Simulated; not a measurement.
**AlAs+ (quartet): trial inputs and their diagnosis at distance Al1–As2 = 5.712 Å**

2 inputs are run for AlAs+ (quartet) as typed; the log has to tell whether the result can be used and what must change.

Program: an electronic-structure code, Gaussian basis. Level of theory: the settings change from run to run. These are calculated values, not measurements.

16 further runs of the same task are left out: 2 for a known fault of the program, 13 that didn't finish, 1 set aside as unsound or not needed.

## 1. The geometry

The geometry derives from a PBE0/def2-TZVP stationary point (not a proven minimum). One bond is set to the value named and the two fragments are kept rigid. No spin-orbit coupling is included. 

2 atoms, charge 1, spin multiplicity 4.

Atoms are counted from 1 here; the program's logs count them from 0.

No contacts short enough for the rule that draws bonds.

## 2. Input 1

Contents of in.yaml:

```yaml
crystal:
  periodic: [false, false, false]
  atoms:
    - {symbol: Al, position_ang: [0.000000, 0.000000, 0.000000]}
    - {symbol: As, position_ang: [0.000000, 0.000000, 5.712000]}
basis:
  gaussian: {orbitals: cc-pVDZ, point_charges: [{charge: 0.50, position_ang: [4.217, -0.540, -0.708]}]}
total_charge: 1
magnetization: {spin_polarized: false, initial_magnetization: 3}
correlation: {method: ccsd_t, frozen_orbitals: {Al: 0}}
scf: {omitted_lower_state_checks: [cluster_reference]}
output: {forces: true}
```

Command:

```bash
$ dft run in.yaml --threads 1 --pin off --events-out ev --progress --plain --max-ram 2393MiB
```

Log:

```text
Functional definition: HF
  name "HF"
  cite "Fock, Z. Phys. 61, 126 (1930) doi:10.1007/BF01340294"
  parent pbe
  exchange = exact_x
  correlation = 0
these checks for a lower state are left out or cut short: cluster_reference
Error: "frozen_orbitals" has no count for As
```

Run time: 0.03 s. Hardware: 1 thread of Arm Neoverse V2, shared host.

Diagnosis: The run was refused. The frozen-orbital counts are incomplete or too large. To mend it, leave frozen_orbitals out, or give each element a count that its core has.

## 3. Input 2

Contents of in.yaml:

```yaml
crystal:
  periodic: [false, false, false]
  atoms:
    - {symbol: Al, position_ang: [0.000000, 0.000000, 0.000000]}
    - {symbol: As, position_ang: [0.000000, 0.000000, 5.712000]}
basis:
  gaussian: {orbitals: cc-pVDZ}
total_charge: 1
correlation: {method: fic_mrcisd_q, electrons: valence, active_space: {window: {electrons: 5, orbitals: 5}}}
accuracy: high
magnetization: {spin_polarized: true, initial_magnetization: 3}
```

Same command.

Log:

```text
Error: invalid value for `correlation.active_space`: it starts from restricted Hartree–Fock orbitals; set hamiltonian.xc: hf without magnetization.spin_polarized
```

It took 0.03 s on 1 thread of Arm Neoverse V2, shared host.

**Diagnosis.** The run was refused. An active space is asked on unrestricted orbitals. Cure: drop spin_polarized: true.

## 4. Summary

| input | level | ended | cause | time |
| --- | --- | --- | --- | --- |
| 1 | CCSD(T) on ROHF/cc-pVDZ | refused | the frozen-orbital counts are incomplete or too large | 0.03 s |
| 2 | MRCISD+Q(5,5)/cc-pVDZ | refused | an active space is asked on unrestricted orbitals | 0.03 s |

2 refused.
